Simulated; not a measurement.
**HfClO (doublet): from a generated start to a stationary point**

Aim: relax a generated start of HfClO (doublet) and see which bonds hold.

The runs use an electronic-structure code, Gaussian basis; UKS PBE0/def2-SVP.

## (1) The system as given

3 atoms, charge 0, spin multiplicity 2.

Atoms are counted from 1 here; the program's logs count them from 0.

Bond lengths: O1–Hf2 1.732 Å, Hf2–Cl3 2.242 Å. Angles: O1–Hf2–Cl3 107.1°.

The start is a generated structure. Sticks and bond lists go by distance. No spin-orbit coupling is included. Elements past krypton take def2 core potentials. 

## (2) Relaxation

Contents of in.yaml:

```yaml
crystal:
  periodic: [false, false, false]
  atoms:
    - {symbol: O, position_ang: [0.561970, 1.213950, 1.084410]}
    - {symbol: Hf, position_ang: [-0.349500, -0.106890, 0.431720]}
    - {symbol: Cl, position_ang: [1.111050, -1.732950, -0.067230]}
basis:
  gaussian: {orbitals: def2-SVP}
magnetization: {spin_polarized: true, initial_magnetization: 1}
hamiltonian: {xc: pbe0}
relax: {f_tol: 0.01, max_steps: 150}
```

Run with:

```console
> dft run in.yaml --threads 1 --pin off --events-out ev --progress --plain --max-ram 16896MiB --backend cuda --devices 0, --max-vram 18GiB
```

Output (excerpt; [...] marks lines left out):

```text
Functional definition: PBE0
  name "PBE0"
  cite "Adamo & Barone, J. Chem. Phys. 110, 6158 (1999) doi:10.1063/1.478522"
  cite "Perdew, Burke & Ernzerhof, Phys. Rev. Lett. 77, 3865 (1996) doi:10.1103/PhysRevLett.77.3865"
  parent pbe
[...]
658 factors; integrals over basis functions are off by at most 2.2e-4 eV
[...]
mean field -15865.71850968 eV, -583.0544010605 hartree, gradient 1.8e-5 eV, S^2 0.753292; 1 other end points of the search recorded, 0 dependent functions left out
[...]
reference -15865.71854493 eV, -583.0544023559 hartree; 19, 18 occupied and 45, 46 virtual orbitals, 658 factors
relax step   1: F+E_penalty+E_count = -15865.71850968 eV  Δ(F+E_penalty+E_count) = +0.000e0 eV  max|allowed force component| = 1.596e0 eV/Å  Δτ_max = 0.0000 Å  (44 SCF iters, accepted)
[...]
relax step   4: F+E_penalty+E_count = -15865.83298739 eV  Δ(F+E_penalty+E_count) = -4.513e-3 eV  max|allowed force component| = 4.241e-2 eV/Å  Δτ_max = 0.0231 Å  (37 SCF iters, accepted)
[...]
relax step   5: F+E_penalty+E_count = -15865.83304953 eV  Δ(F+E_penalty+E_count) = -6.214e-5 eV  max|allowed force component| = 8.644e-3 eV/Å  Δτ_max = 0.0040 Å  (41 SCF iters, accepted)
658 factors; integrals over basis functions are off by at most 2.2e-4 eV
[...]
mean field -15865.83304953 eV, -583.0586103224 hartree, gradient 1.6e-5 eV, S^2 0.753376; 2 other end points of the search recorded, 0 dependent functions left out
[...]
reference -15865.83308488 eV, -583.0586116215 hartree; 19, 18 occupied and 45, 46 virtual orbitals, 658 factors
Total energy: -15865.83308488 eV, -583.0586116215 hartree
Atom 0 at     0.534306     1.271659     1.104968 Å, force    -0.004771    -0.006473    -0.003234 eV/Å
Atom 1 at    -0.347986    -0.076170     0.444579 Å, force     0.003335     0.008644     0.003961 eV/Å
Atom 2 at     1.137201    -1.821380    -0.100647 Å, force     0.001436    -0.002172    -0.000727 eV/Å
Dipole moment:    -1.010063    -0.179792    -0.193327 e Å
```

It took 24 s on 1 × NVIDIA H100 80GB HBM3 with 1 thread of AMD EPYC 7R13 (Zen 3), shared host; peak host memory 2.7 GiB.

Energy and force along the way: (the energy doesn't fall at every step)

| step | energy from step 1 (eV) | largest force component (eV/Å) |
| --- | --- | --- |
| 1 | 0.0000 | 1.5965 |
| 2 | -0.1100 | 0.3635 |
| 3 | -0.1007 | 0.2005 |
| 4 | -0.1145 | 0.0424 |
| 5 | -0.1145 | 0.0086 |

Bond lengths before and after, largest changes first:

| bond | before (Å) | after (Å) | change (Å) |
| --- | --- | --- | --- |
| Hf2–Cl3 | 2.242 | 2.356 | +0.114 |
| O1–Hf2 | 1.732 | 1.741 | +0.009 |

Mulliken charges at the end point, from the report:

| atom | value (e) |
| --- | --- |
| O1 | -0.32 |
| Hf2 | 0.60 |
| Cl3 | -0.28 |

At the end: Bond lengths: O1–Hf2 1.741 Å, Hf2–Cl3 2.356 Å. Angles: O1–Hf2–Cl3 110.0°.

## (3) Outcome

| quantity | value |
| --- | --- |
| steps | 5 |
| energy gained | 0.115 eV |
| shift from the start (rms) | 0.071 Å |
| total energy | -15865.8331 eV |
| dipole moment | 5.01 D |
| ⟨S²⟩ | 0.753 |

In words: The bonds of the start are those of the end. Hf2–Cl3 went from 2.242 to 2.356 Å. No vibrations were run, so this is a stationary point, not a proven minimum, and this spin need not be the ground state's.
